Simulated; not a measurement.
# C₂H₁₀N₂Ti: single points with varied inputs, part 2 of 2

Gaussian basis; the settings change from run to run. Earlier steps stand in the parts before.

**7. r2SCAN0/pcseg-2**

This run has charge -1, multiplicity 2, atoms shaken by 0.15 Å.

File in.yaml:

```yaml
crystal:
  periodic: [false, false, false]
  atoms:
    - {symbol: C, position_ang: [-1.584064, 0.369591, 0.522827]}
    - {symbol: Ti, position_ang: [0.161938, 0.346866, -0.026795]}
    - {symbol: C, position_ang: [0.974279, -1.576062, 0.587403]}
    - {symbol: N, position_ang: [0.912917, 1.775180, 0.748457]}
    - {symbol: N, position_ang: [-0.087259, 0.268344, -1.915519]}
    - {symbol: H, position_ang: [-2.225579, 1.024925, 0.480923]}
    - {symbol: H, position_ang: [-2.060970, -0.002724, 1.555178]}
    - {symbol: H, position_ang: [-2.544382, -0.731457, 0.111152]}
    - {symbol: H, position_ang: [0.860316, -2.130266, 1.511495]}
    - {symbol: H, position_ang: [2.094259, -1.539732, -0.281757]}
    - {symbol: H, position_ang: [0.717250, -2.536669, -0.190901]}
    - {symbol: H, position_ang: [0.810179, 2.448699, 1.017175]}
    - {symbol: H, position_ang: [2.021563, 1.523700, 0.990236]}
    - {symbol: H, position_ang: [-0.192072, -0.422121, -2.329744]}
    - {symbol: H, position_ang: [0.677855, 0.958765, -2.840992]}
basis:
  gaussian: {orbitals: pcseg-2}
total_charge: -1
magnetization: {spin_polarized: true, initial_magnetization: 1}
hamiltonian: {xc: {name: r2SCAN0}}
output: {forces: true}
```

The run is started by

```console
dft run in.yaml --threads 4 --pin off --events-out ev --progress --plain --max-ram 11315MiB
```

The program printed:

```text
Functional definition: r2SCAN0
  name "r2SCAN0"
  cite "Bursch, Neugebauer, Ehlert & Grimme, J. Chem. Phys. 156, 134105 (2022) doi:10.1063/5.0086040"
  cite "Furness, Kaplan, Ning, Perdew & Sun, J. Phys. Chem. Lett. 11, 8208 (2020) doi:10.1021/acs.jpclett.0c02405"
  cite "Furness, Kaplan, Ning, Perdew & Sun, J. Phys. Chem. Lett. 11, 9248 (2020) doi:10.1021/acs.jpclett.0c03077"
  parent r2scan
  parameter a = 0.25
  parameter k0 = 0.174
  parameter k1 = 0.065
  parameter a1 = 4.9479
  exchange = (1 - a)*r2scan_x(k0 = k0, k1 = k1, a1 = a1) + a*exact_x
  correlation = r2scan_c
1667 factors; their error is unknown
mean field evaluation 1: about -28298.6924 eV, gradient 6.8e1 eV
mean field evaluation 2: about -28253.2739 eV, gradient 1.3e2 eV
mean field evaluation 4: about -28316.7738 eV, gradient 2.0e1 eV
mean field evaluation 8: about -28318.6383 eV, gradient 5.4e-1 eV
mean field evaluation 16: about -28318.6986 eV, gradient 4.5e-2 eV
mean field evaluation 32: about -28318.6991 eV, gradient 7.6e-4 eV
mean field -28318.69912805 eV, -1040.6929978521 hartree, gradient 2.1e-6 eV, S^2 0.769231; 4 other end points of the search recorded, 0 dependent functions left out
the calculation of the forces begins
reference -28318.69914814 eV, -1040.6929985905 hartree; 30, 29 occupied and 286, 287 virtual orbitals, 1667 factors
Total energy: -28318.69914814 eV, -1040.6929985905 hartree
Atom 0 at    -1.584064     0.369591     0.522827 Å, force    -2.208041    -9.690575     4.164332 eV/Å
Atom 1 at     0.161938     0.346866    -0.026795 Å, force     2.611646    -3.734375    -1.724164 eV/Å
Atom 2 at     0.974279    -1.576062     0.587403 Å, force     1.249974    -2.466292    -5.487028 eV/Å
Atom 3 at     0.912917     1.775180     0.748457 Å, force    10.122463   -27.868839    -9.680534 eV/Å
Atom 4 at    -0.087259     0.268344    -1.915519 Å, force     5.482328    17.891378     3.442482 eV/Å
Atom 5 at    -2.225579     1.024925     0.480923 Å, force    -6.461236     7.479439    -1.600243 eV/Å
Atom 6 at    -2.060970    -0.002724     1.555178 Å, force     2.096252     0.524251    -0.999519 eV/Å
Atom 7 at    -2.544382    -0.731457     0.111152 Å, force     1.782545     1.795147    -0.038079 eV/Å
Atom 8 at     0.860316    -2.130266     1.511495 Å, force     1.504927     0.020259     0.517735 eV/Å
Atom 9 at     2.094259    -1.539732    -0.281757 Å, force    -2.052724     0.048157     3.603499 eV/Å
Atom 10 at     0.717250    -2.536669    -0.190901 Å, force    -0.485518     2.524396     1.715214 eV/Å
Atom 11 at     0.810179     2.448699     1.017175 Å, force    -4.809198    30.243209    12.192559 eV/Å
Atom 12 at     2.021563     1.523700     0.990236 Å, force    -3.368521     0.832431    -0.923356 eV/Å
Atom 13 at    -0.192072    -0.422121    -2.329744 Å, force    -2.577467   -14.937851    -8.945993 eV/Å
Atom 14 at     0.677855     0.958765    -2.840992 Å, force    -2.887430    -2.660734     3.763097 eV/Å
Dipole moment:     0.476964     0.458325     0.047298 e Å
```

Wall time 65 s (4 threads of Arm Neoverse V2, shared host); peak memory 1.9 GiB.

Largest force 32.961 eV/Å, ⟨S²⟩ 0.769.

**8. MP2/aug-cc-pVDZ**

Options: multiplicity 3, density fitting with def2-universal-jkfit, the search for lower states set to full.

File in.yaml:

```yaml
crystal:
  periodic: [false, false, false]
  atoms:
    - {symbol: C, position_ang: [-1.849095, 0.147381, 0.567967]}
    - {symbol: Ti, position_ang: [0.118545, 0.194260, -0.093480]}
    - {symbol: C, position_ang: [0.965647, -1.631278, 0.417382]}
    - {symbol: N, position_ang: [1.064247, 1.628133, 0.673948]}
    - {symbol: N, position_ang: [0.097204, 0.318909, -1.971309]}
    - {symbol: H, position_ang: [-2.341653, 1.112200, 0.406333]}
    - {symbol: H, position_ang: [-1.860710, -0.079752, 1.640499]}
    - {symbol: H, position_ang: [-2.423753, -0.621874, 0.041317]}
    - {symbol: H, position_ang: [0.843266, -1.792231, 1.494940]}
    - {symbol: H, position_ang: [2.034111, -1.650163, 0.177212]}
    - {symbol: H, position_ang: [0.480675, -2.455269, -0.116659]}
    - {symbol: H, position_ang: [0.650079, 2.496347, 0.986443]}
    - {symbol: H, position_ang: [2.048069, 1.615905, 0.908260]}
    - {symbol: H, position_ang: [-0.365395, -0.366198, -2.555083]}
    - {symbol: H, position_ang: [0.516666, 1.032831, -2.548566]}
basis:
  gaussian: {orbitals: aug-cc-pVDZ, fitting: {mean_field: def2-universal-jkfit}}
magnetization: {spin_polarized: true, initial_magnetization: 2}
hamiltonian: {xc: {name: HF}}
correlation: {method: mp2}
scf: {lower_state_search: full}
output: {forces: true}
```

The command is unchanged.

The program printed:

```text
Functional definition: HF
  name "HF"
  cite "Fock, Z. Phys. 61, 126 (1930) doi:10.1007/BF01340294"
  parent pbe
  exchange = exact_x
  correlation = 0
748 factors; integrals over basis functions are off by at most 2.4e-1 eV
mean field evaluation 1: about -28252.2144 eV, gradient 4.9e1 eV
mean field evaluation 2: about -28243.2108 eV, gradient 8.5e1 eV
mean field evaluation 4: about -28264.9774 eV, gradient 1.2e1 eV
mean field evaluation 8: about -28267.8977 eV, gradient 2.8e0 eV
mean field evaluation 16: about -28267.9592 eV, gradient 1.1e-1 eV
mean field evaluation 32: about -28268.4362 eV, gradient 6.2e-2 eV
mean field evaluation 64: about -28267.1713 eV, gradient 3.7e0 eV
mean field evaluation 96: about -28263.8980 eV, gradient 5.0e0 eV
mean field evaluation 128: about -28268.4378 eV, gradient 7.3e-1 eV
mean field evaluation 160: about -28268.2270 eV, gradient 6.2e-1 eV
mean field evaluation 192: about -28134.8073 eV, gradient 1.4e2 eV
mean field evaluation 224: about -28265.0847 eV, gradient 9.6e-1 eV
mean field evaluation 256: about -28265.9455 eV, gradient 8.6e-4 eV
mean field -28268.44037350 eV, -1038.8460226892 hartree, gradient 6.6e-6 eV, S^2 2.012702; 24 other end points of the search recorded, 0 dependent functions left out
9 core orbitals not correlated: weight in the atoms' cores, before any rotation towards them, 1.000 or more for the frozen orbitals, at most 0.000 for the correlated occupied ones
reference -28268.44037350 eV, -1038.8460226892 hartree; 21, 19 occupied and 211, 213 virtual orbitals, 748 factors
second order -27.44713809 eV of doubles, -0.00000000 eV of singles
the calculation of the forces begins
Total energy: -28295.88751159 eV, -1039.8546864097 hartree
Atom 0 at    -1.849095     0.147381     0.567967 Å, force    -4.800855    -0.118800     1.783060 eV/Å
Atom 1 at     0.118545     0.194260    -0.093480 Å, force     2.273118     0.041034    -1.489907 eV/Å
Atom 2 at     0.965647    -1.631278     0.417382 Å, force    -0.166735    -0.132140     0.394457 eV/Å
Atom 3 at     1.064247     1.628133     0.673948 Å, force     0.144742     0.452712     0.586849 eV/Å
Atom 4 at     0.097204     0.318909    -1.971309 Å, force    -0.426998    -0.197468    -0.129773 eV/Å
Atom 5 at    -2.341653     1.112200     0.406333 Å, force     0.670350     0.535353    -0.448036 eV/Å
Atom 6 at    -1.860710    -0.079752     1.640499 Å, force     0.966491    -0.131091     0.133998 eV/Å
Atom 7 at    -2.423753    -0.621874     0.041317 Å, force     0.695160    -0.384747    -0.561678 eV/Å
Atom 8 at     0.843266    -1.792231     1.494940 Å, force     0.048472    -0.257417     0.325621 eV/Å
Atom 9 at     2.034111    -1.650163     0.177212 Å, force     0.295442     0.027988    -0.099593 eV/Å
Atom 10 at     0.480675    -2.455269    -0.116659 Å, force    -0.135476    -0.321765    -0.135240 eV/Å
Atom 11 at     0.650079     2.496347     0.986443 Å, force     0.014770     0.392906     0.211599 eV/Å
Atom 12 at     2.048069     1.615905     0.908260 Å, force     0.355539     0.080367     0.131030 eV/Å
Atom 13 at    -0.365395    -0.366198    -2.555083 Å, force    -0.042198    -0.276775    -0.450061 eV/Å
Atom 14 at     0.516666     1.032831    -2.548566 Å, force     0.108178     0.289843    -0.252328 eV/Å
Dipole moment:    -0.840587     0.266389     0.144922 e Å
```

Wall time 75 s (4 threads of Arm Neoverse V2, shared host); peak memory 0.85 GiB.

Largest force 5.123 eV/Å, dipole 4.29 D, ⟨S²⟩ 2.013.

**9. CCSD(T)/6-31G**

This run has coordinates scaled by 0.92, a grid of angular degree 47.

File in.yaml:

```yaml
crystal:
  periodic: [false, false, false]
  atoms:
    - {symbol: C, position_ang: [-1.701167, 0.135590, 0.522529]}
    - {symbol: Ti, position_ang: [0.109061, 0.178719, -0.086002]}
    - {symbol: C, position_ang: [0.888396, -1.500776, 0.383991]}
    - {symbol: N, position_ang: [0.979107, 1.497882, 0.620032]}
    - {symbol: N, position_ang: [0.089428, 0.293396, -1.813605]}
    - {symbol: H, position_ang: [-2.154321, 1.023224, 0.373826]}
    - {symbol: H, position_ang: [-1.711854, -0.073371, 1.509259]}
    - {symbol: H, position_ang: [-2.229853, -0.572124, 0.038012]}
    - {symbol: H, position_ang: [0.775805, -1.648853, 1.375345]}
    - {symbol: H, position_ang: [1.871382, -1.518150, 0.163035]}
    - {symbol: H, position_ang: [0.442221, -2.258848, -0.107327]}
    - {symbol: H, position_ang: [0.598073, 2.296639, 0.907528]}
    - {symbol: H, position_ang: [1.884223, 1.486632, 0.835599]}
    - {symbol: H, position_ang: [-0.336164, -0.336902, -2.350676]}
    - {symbol: H, position_ang: [0.475333, 0.950205, -2.344680]}
basis:
  gaussian: {orbitals: 6-31G, final_grid: {core_spheres: 20, valence_spheres: 16, degree: 47}}
hamiltonian: {xc: {name: HF}}
correlation: {method: ccsd_t}
```

Same command.

The program printed:

```text
Functional definition: HF
  name "HF"
  cite "Fock, Z. Phys. 61, 126 (1930) doi:10.1007/BF01340294"
  parent pbe
  exchange = exact_x
  correlation = 0
1242 factors; integrals over basis functions are off by at most 2.0e-4 eV
mean field evaluation 1: about -28254.7869 eV, gradient 6.2e1 eV
mean field evaluation 2: about -28254.7920 eV, gradient 6.2e1 eV
mean field evaluation 4: about -28262.9873 eV, gradient 5.3e0 eV
mean field evaluation 8: about -28263.0907 eV, gradient 8.5e-2 eV
mean field evaluation 16: about -28263.0724 eV, gradient 1.8e0 eV
mean field -28263.09077623 eV, -1038.6494286156 hartree, gradient 2.8e-6 eV, S^2 0.000000; 0 other end points of the search recorded, 0 dependent functions left out
9 core orbitals not correlated: weight in the atoms' cores, before any rotation towards them, 1.000 or more for the frozen orbitals, at most 0.000 for the correlated occupied ones
reference -28263.09077623 eV, -1038.6494286156 hartree; 20, 20 occupied and 56, 56 virtual orbitals, 1242 factors
second order -17.33503643 eV of doubles, -0.00000000 eV of singles
cycle   1  -17.84315376 eV  change   -5.1e-1 eV  update   1.4e-1
cycle   2  -18.37909306 eV  change   -5.4e-1 eV  update   5.5e-2
cycle   3  -18.58776025 eV  change   -2.1e-1 eV  update   2.6e-2
cycle   4  -18.59900165 eV  change   -1.1e-2 eV  update   6.3e-3
cycle   5  -18.59332907 eV  change    5.7e-3 eV  update   2.7e-3
cycle   6  -18.59234529 eV  change    9.8e-4 eV  update   1.0e-3
cycle   7  -18.59221339 eV  change    1.3e-4 eV  update   4.8e-4
cycle   8  -18.59214500 eV  change    6.8e-5 eV  update   1.8e-4
cycle   9  -18.59220066 eV  change   -5.6e-5 eV  update   7.7e-5
cycle  10  -18.59218704 eV  change    1.4e-5 eV  update   3.1e-5
perturbative correction -0.64159998 eV, -0.0235783642 hartree
Total energy: -28282.32456325 eV, -1039.3562572513 hartree
```

Wall time 3.3 s (4 threads of Arm Neoverse V2, shared host).

T1 0.015.

**10. The runs in one table**

```
            level  charge  multiplicity  geometry  functions  energy (eV)   time
      RPA/cc-pVTZ       0             3    shaken        328   -28306.264   96 s
   B97M-V/pcseg-2       1             2   relaxed        316   -28321.089  6 min
B3LYP5/def2-TZVPP       0             1   relaxed        328   -28331.198  7.5 s
  MP2/aug-cc-pVDZ       0             1   relaxed        241   -28300.113   70 s
 B3LYP5/def2-SVPD       1             2    shaken        194   -28304.452   17 s
  r2SCAN0/pcseg-2      -1             2    shaken        316   -28318.699   65 s
  MP2/aug-cc-pVDZ       0             3   relaxed        241   -28295.888   75 s
    CCSD(T)/6-31G       0             1    scaled         85   -28282.325  3.3 s
```

**11. Outcome**

This closing draws on all 2 parts.

```
                                         quantity                  value
                                             runs                      8
                                         quickest   CCSD(T)/6-31G, 3.3 s
                                          slowest  B97M-V/pcseg-2, 6 min
spread of total energies, same state and geometry                31.1 eV
                  dipole, same state and geometry         1.37 to 1.41 D
```

Run time spans a factor of 109, from CCSD(T)/6-31G to B97M-V/pcseg-2. The jobs differ in tasks and options as well as level. At the PBE0-D4/def2-TZVP geometry and in the same state, the sound runs without point charges leave forces up to 0.47 eV/Å (MP2/aug-cc-pVDZ).
